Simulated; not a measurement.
# The germanium atom (triplet): density functionals in cc-pVQZ, part 2 of 2

Gaussian basis; cc-pVQZ, all electrons in the functionals, frozen cores in the correlation of double hybrids and RPA. The steps go on from the part before.

### Step 11. r2SCAN0 (unrestricted)

in.yaml reads:

```yaml
crystal:
  periodic: [false, false, false]
  atoms:
    - {symbol: Ge, position_ang: [0.000000, 0.000000, 0.000000]}
basis:
  gaussian: {orbitals: cc-pVQZ}
magnetization: {spin_polarized: true, initial_magnetization: 2}
hamiltonian: {xc: {name: r2SCAN0}}
```

Started as:

```
$ dft run in.yaml --threads 1 --pin off --events-out ev --progress --plain --max-ram 2393MiB
```

Output (excerpt; [...] marks lines left out):

```text
Functional definition: r2SCAN0
  name "r2SCAN0"
  cite "Bursch, Neugebauer, Ehlert & Grimme, J. Chem. Phys. 156, 134105 (2022) doi:10.1063/5.0086040"
  cite "Furness, Kaplan, Ning, Perdew & Sun, J. Phys. Chem. Lett. 11, 8208 (2020) doi:10.1021/acs.jpclett.0c02405"
  cite "Furness, Kaplan, Ning, Perdew & Sun, J. Phys. Chem. Lett. 11, 9248 (2020) doi:10.1021/acs.jpclett.0c03077"
  parent r2scan
[...]
479 factors; their error is unknown
[...]
mean field -56516.13346596 eV, -2076.9295968629 hartree, gradient 2.2e-5 eV, S^2 2.005923; 0 other end points of the search recorded, 0 dependent functions left out
reference -56516.13347642 eV, -2076.9295972474 hartree; 17, 15 occupied and 51, 53 virtual orbitals, 479 factors
Total energy: -56516.13347642 eV, -2076.9295972474 hartree
```

It took 1.9 s on 1 thread of Arm Neoverse V2, shared host.

From the report: ⟨S²⟩ of the determinant 2.006 (pure triplet: 2.00).

### Step 12. BHLYP (unrestricted)

in.yaml, as its differences from that of step 11:

```diff
@@ -7,2 +7,2 @@
 magnetization: {spin_polarized: true, initial_magnetization: 2}
-hamiltonian: {xc: {name: r2SCAN0}}
+hamiltonian: {xc: {name: BHLYP}}
```

Launched as before.

Output:

```text
Functional definition: BHLYP
  name "BHLYP"
  cite "Becke, J. Chem. Phys. 98, 1372 (1993) doi:10.1063/1.464304"
  cite "Becke, Phys. Rev. A 38, 3098 (1988) doi:10.1103/PhysRevA.38.3098"
  cite "Lee, Yang & Parr, Phys. Rev. B 37, 785 (1988) doi:10.1103/PhysRevB.37.785"
  parameter a = 0.5
  exchange = (1 - a)*b88_x + a*exact_x
  correlation = lyp_c
503 factors; their error is unknown
mean field evaluation 1: about -56516.1341 eV, gradient 3.7e0 eV
mean field evaluation 2: about -56516.1973 eV, gradient 1.7e0 eV
mean field evaluation 4: about -56516.2041 eV, gradient 7.9e-2 eV
mean field evaluation 8: about -56516.5998 eV, gradient 9.5e-4 eV
mean field -56516.59979216 eV, -2076.9467340345 hartree, gradient 5.1e-6 eV, S^2 2.003854; 0 other end points of the search recorded, 0 dependent functions left out
reference -56516.59989114 eV, -2076.9467376721 hartree; 17, 15 occupied and 51, 53 virtual orbitals, 503 factors
Total energy: -56516.59989114 eV, -2076.9467376721 hartree
```

It took 0.84 s on 1 thread of Arm Neoverse V2, shared host.

From the report: ⟨S²⟩ of the determinant 2.004 (pure triplet: 2.00).

### Step 13. CAM-B3LYP (unrestricted)

in.yaml, as its differences from that of step 12:

```diff
@@ -7,2 +7,2 @@
 magnetization: {spin_polarized: true, initial_magnetization: 2}
-hamiltonian: {xc: {name: BHLYP}}
+hamiltonian: {xc: {name: CAM-B3LYP}}
```

Same command.

Output (excerpt; [...] marks lines left out):

```text
Functional definition: CAM-B3LYP
  name "CAM-B3LYP"
  cite "Yanai, Tew & Handy, Chem. Phys. Lett. 393, 51 (2004) doi:10.1016/j.cplett.2004.06.011"
  cite "Iikura, Tsuneda, Yanai & Hirao, J. Chem. Phys. 115, 3540 (2001) doi:10.1063/1.1383587"
  cite "Becke, Phys. Rev. A 38, 3098 (1988) doi:10.1103/PhysRevA.38.3098"
  cite "Lee, Yang & Parr, Phys. Rev. B 37, 785 (1988) doi:10.1103/PhysRevB.37.785"
  cite "Vosko, Wilk & Nusair, Can. J. Phys. 58, 1200 (1980) doi:10.1139/p80-159"
[...]
  # Exact exchange under (alpha + beta erf(omega r))/r, Becke's under what is left of 1/r.
[...]
474 factors; their error is unknown
82 factors; integrals over basis functions are off by at most 3.4e-4 eV
[...]
mean field -56520.24617676 eV, -2077.0807361971 hartree, gradient 1.0e-5 eV, S^2 2.002983; 0 other end points of the search recorded, 0 dependent functions left out
reference -56520.24624691 eV, -2077.0807387751 hartree; 17, 15 occupied and 51, 53 virtual orbitals, 474 factors
Total energy: -56520.24624691 eV, -2077.0807387751 hartree
```

Wall time 1 s (1 thread of Arm Neoverse V2, shared host).

From the report: ⟨S²⟩ of the determinant 2.003 (pure triplet: 2.00).

### Step 14. wB97X-V (unrestricted)

in.yaml, as its differences from that of step 13:

```diff
@@ -7,2 +7,2 @@
 magnetization: {spin_polarized: true, initial_magnetization: 2}
-hamiltonian: {xc: {name: CAM-B3LYP}}
+hamiltonian: {xc: {name: wB97X-V}}
```

Launched as before.

Output (excerpt; [...] marks lines left out):

```text
Functional definition: wB97X-V
  name "wB97X-V"
  cite "Mardirossian & Head-Gordon, Phys. Chem. Chem. Phys. 16, 9904 (2014) doi:10.1039/C3CP54374A"
  cite "Becke, J. Chem. Phys. 107, 8554 (1997) doi:10.1063/1.475007"
  cite "Vydrov & Van Voorhis, J. Chem. Phys. 133, 244103 (2010) doi:10.1063/1.3521275"
[...]
      + integral(e_c_pw_opposite_spin*poly(b97_u_opposite, cos0, cos1)) + vv10(b, c)
474 factors; their error is unknown
82 factors; integrals over basis functions are off by at most 1.7e-4 eV
[...]
mean field -56511.53887969 eV, -2076.7607489317 hartree, gradient 3.3e-5 eV, S^2 2.003197; 0 other end points of the search recorded, 0 dependent functions left out
reference -56511.53888140 eV, -2076.7607489947 hartree; 17, 15 occupied and 51, 53 virtual orbitals, 474 factors
Total energy: -56511.53888140 eV, -2076.7607489947 hartree
```

It took 2.2 s on 1 thread of Arm Neoverse V2, shared host.

From the report: ⟨S²⟩ of the determinant 2.003 (pure triplet: 2.00).

### Step 15. wB97M-V (unrestricted)

in.yaml, as its differences from that of step 14:

```diff
@@ -7,2 +7,3 @@
 magnetization: {spin_polarized: true, initial_magnetization: 2}
-hamiltonian: {xc: {name: wB97X-V}}
+hamiltonian: {xc: {name: wB97M-V}}
+output: {orbitals: {seedname: orbitals}}
```

Same command.

Output (excerpt; [...] marks lines left out):

```text
Functional definition: wB97M-V
  name "wB97M-V"
  cite "Mardirossian & Head-Gordon, J. Chem. Phys. 144, 214110 (2016) doi:10.1063/1.4952647"
  cite "Becke, J. Chem. Phys. 107, 8554 (1997) doi:10.1063/1.475007"
  cite "Vydrov & Van Voorhis, J. Chem. Phys. 133, 244103 (2010) doi:10.1063/1.3521275"
  # Of w^i u^j: cxij and so on, Table III.
[...]
  gx(w, u) = 1 - cx + cx01*u + cx10*w
  gss(w, u) = css00 + css04*u^4 + css10*w + css20*w^2 + css43*w^4*u^3
  gos(w, u) = cos00 + cos10*w + (cos20 + cos21*u)*w^2 + (cos60 + cos61*u)*w^6
[...]
      + integral(e_c_pw_mod_opposite_spin*gos(b97_w_opposite, b97_u_opposite)) + vv10(b, c)
471 factors; their error is unknown
82 factors; integrals over basis functions are off by at most 1.7e-4 eV
[...]
mean field -56513.93784309 eV, -2076.8489092106 hartree, gradient 3.1e-5 eV, S^2 2.002711; 0 other end points of the search recorded, 0 dependent functions left out
reference -56513.93787039 eV, -2076.8489102140 hartree; 17, 15 occupied and 51, 53 virtual orbitals, 471 factors
Total energy: -56513.93787039 eV, -2076.8489102140 hartree
```

It took 2.9 s on 1 thread of Arm Neoverse V2, shared host.

From the report: ⟨S²⟩ of the determinant 2.003 (pure triplet: 2.00).

### Step 16. HSE06 (unrestricted)

in.yaml, as its differences from that of step 15:

```diff
@@ -7,3 +7,2 @@
 magnetization: {spin_polarized: true, initial_magnetization: 2}
-hamiltonian: {xc: {name: wB97M-V}}
-output: {orbitals: {seedname: orbitals}}
+hamiltonian: {xc: {name: HSE06}}
```

Launched as before.

Output (excerpt; [...] marks lines left out):

```text
Functional definition: HSE06
  name "HSE06"
  cite "Heyd, Scuseria & Ernzerhof, J. Chem. Phys. 118, 8207 (2003) doi:10.1063/1.1564060"
  cite "Krukau, Vydrov, Izmaylov & Scuseria, J. Chem. Phys. 125, 224106 (2006) doi:10.1063/1.2404663"
  cite "Heyd & Scuseria, J. Chem. Phys. 120, 7274 (2004) doi:10.1063/1.1668634"
  cite "Ernzerhof & Perdew, J. Chem. Phys. 109, 3313 (1998) doi:10.1063/1.476928"
  cite "Perdew, Burke & Ernzerhof, Phys. Rev. Lett. 77, 3865 (1996) doi:10.1103/PhysRevLett.77.3865"
  parent pbe
[...]
  # The whole range is PBE's own exchange, as in plane waves. The composition of these papers is wPBEh.
[...]
479 factors; their error is unknown
27 factors; integrals over basis functions are off by at most 7.7e-6 eV
[...]
mean field -56509.84162043 eV, -2076.6983758046 hartree, gradient 4.2e-6 eV, S^2 2.003464; 1 other end points of the search recorded, 0 dependent functions left out
reference -56509.84165017 eV, -2076.6983768972 hartree; 17, 15 occupied and 51, 53 virtual orbitals, 479 factors
Total energy: -56509.84165017 eV, -2076.6983768972 hartree
```

Wall time 1.8 s (1 thread of Arm Neoverse V2, shared host).

From the report: ⟨S²⟩ of the determinant 2.003 (pure triplet: 2.00).

### Step 17. B2PLYP (unrestricted)

in.yaml, as its differences from that of step 16:

```diff
@@ -7,2 +7,3 @@
 magnetization: {spin_polarized: true, initial_magnetization: 2}
-hamiltonian: {xc: {name: HSE06}}
+hamiltonian: {xc: {name: B2PLYP}}
+correlation: {electrons: outside_noble_gas}
```

Same command.

Output (excerpt; [...] marks lines left out):

```text
Functional definition: B2PLYP
  name "B2PLYP"
  cite "Grimme, J. Chem. Phys. 124, 034108 (2006) doi:10.1063/1.2148954"
  cite "Becke, Phys. Rev. A 38, 3098 (1988) doi:10.1103/PhysRevA.38.3098"
  cite "Lee, Yang & Parr, Phys. Rev. B 37, 785 (1988) doi:10.1103/PhysRevB.37.785"
[...]
432 factors; integrals over basis functions are off by at most 1.1e-4 eV
[...]
mean field -56505.34979234 eV, -2076.5333041666 hartree, gradient 1.3e-6 eV, S^2 2.004779; 0 other end points of the search recorded, 0 dependent functions left out
14 core orbitals not correlated: weight in the atoms' cores, before any rotation towards them, 1.000 or more for the frozen orbitals, at most 0.000 for the correlated occupied ones
reference -56505.34988500 eV, -2076.5333075721 hartree; 3, 1 occupied and 51, 53 virtual orbitals, 432 factors
second order -1.83030476 eV of doubles, -0.00000000 eV of singles
Total energy: -56505.84406729 eV, -2076.5514684361 hartree
```

It took 1.4 s on 1 thread of Arm Neoverse V2, shared host.

From the report: ⟨S²⟩ of the determinant 2.005 (pure triplet: 2.00).

### Step 18. PBE-QIDH (unrestricted)

in.yaml, as its differences from that of step 17:

```diff
@@ -7,3 +7,3 @@
 magnetization: {spin_polarized: true, initial_magnetization: 2}
-hamiltonian: {xc: {name: B2PLYP}}
+hamiltonian: {xc: {name: PBE-QIDH}}
 correlation: {electrons: outside_noble_gas}
```

Launched as before.

Output (excerpt; [...] marks lines left out):

```text
Functional definition: PBE-QIDH
  name "PBE-QIDH"
  cite "Brémond, Sancho-García, Pérez-Jiménez & Adamo, J. Chem. Phys. 141, 031101 (2014) doi:10.1063/1.4890314"
  cite "Perdew, Burke & Ernzerhof, Phys. Rev. Lett. 77, 3865 (1996) doi:10.1103/PhysRevLett.77.3865"
[...]
432 factors; integrals over basis functions are off by at most 1.1e-4 eV
[...]
mean field -56498.88347241 eV, -2076.2956712925 hartree, gradient 2.9e-6 eV, S^2 2.007080; 0 other end points of the search recorded, 0 dependent functions left out
14 core orbitals not correlated: weight in the atoms' cores, before any rotation towards them, 1.000 or more for the frozen orbitals, at most 0.000 for the correlated occupied ones
reference -56498.88348177 eV, -2076.2956716364 hartree; 3, 1 occupied and 51, 53 virtual orbitals, 432 factors
second order -1.68039777 eV of doubles, -0.00000000 eV of singles
Total energy: -56499.44361436 eV, -2076.3162561294 hartree
```

It took 1.4 s on 1 thread of Arm Neoverse V2, shared host.

From the report: ⟨S²⟩ of the determinant 2.007 (pure triplet: 2.00).

### Step 19. RPA-PBE

in.yaml reads:

```yaml
crystal:
  periodic: [false, false, false]
  atoms:
    - {symbol: Ge, position_ang: [0.000000, 0.000000, 0.000000]}
basis:
  gaussian: {orbitals: cc-pVQZ}
magnetization: {spin_polarized: true, initial_magnetization: 2}
hamiltonian: {xc: {name: PBE}}
correlation: {method: rpa, electrons: outside_noble_gas}
```

Launched as before.

Output (excerpt; [...] marks lines left out):

```text
Functional definition: PBE
  name "PBE"
  cite "Perdew, Burke & Ernzerhof, Phys. Rev. Lett. 77, 3865 (1996) doi:10.1103/PhysRevLett.77.3865"
  parent pbe
[...]
432 factors; integrals over basis functions are off by at most 1.1e-4 eV
[...]
mean field -56508.35895614 eV, -2076.6438888969 hartree, gradient 6.9e-6 eV, S^2 2.002159; 5 other end points of the search recorded, 0 dependent functions left out
14 core orbitals not correlated: weight in the atoms' cores, before any rotation towards them, 0.999 or more for the frozen orbitals, at most 0.000 for the correlated occupied ones
reference -56473.06638760 eV, -2075.3469109251 hartree; 3, 1 occupied and 51, 53 virtual orbitals, 432 factors
Total energy: -56476.83089525 eV, -2075.4852540296 hartree
```

Wall time 2.6 s (1 thread of Arm Neoverse V2, shared host).

From the report: ⟨S²⟩ of the determinant 2.002 (pure triplet: 2.00).

### Step 20. Side by side

```tsv
functional	energy (eV)	⟨S²⟩	time
SPW92	-56430.6050	2.001	0.69 s
PBE	-56508.3590	2.002	1.1 s
BLYP	-56518.7106	2.002	1.1 s
revPBE	-56512.6982	2.003	1.4 s
r2SCAN	-56516.5603	2.005	8 s
B97M-V	-56506.1530	2.003	5.5 s
PBE0	-56509.8171	2.003	0.81 s
B3LYP	-56518.2606	2.002	1.5 s
r2SCANh	-56516.3841	2.005	3.2 s
r2SCAN0	-56516.1335	2.006	1.9 s
BHLYP	-56516.5999	2.004	0.84 s
CAM-B3LYP	-56520.2462	2.003	1 s
wB97X-V	-56511.5389	2.003	2.2 s
wB97M-V	-56513.9379	2.003	2.9 s
HSE06	-56509.8417	2.003	1.8 s
B2PLYP	-56505.8441	2.005	1.4 s
PBE-QIDH	-56499.4436	2.007	1.4 s
RPA-PBE	-56476.8309	2.002	2.6 s
```

Orbital levels of the runs that wrote orbitals: PBE HOMO -4.40, LUMO -4.26 eV; PBE0 HOMO -5.41, LUMO -3.33 eV; wB97M-V HOMO -7.27, LUMO -1.25 eV.

### Step 21. Summary of results

This closing draws on all 2 parts.

| quantity | value |
| --- | --- |
| spread of total energies | 89.6 eV |
| quickest, slowest | SPW92 0.69 s, r2SCAN 8 s |

In words: Total energies of different functionals can't be ranked; only differences within one functional count. These atomic energies are the zero for atomisation energies at the same level.
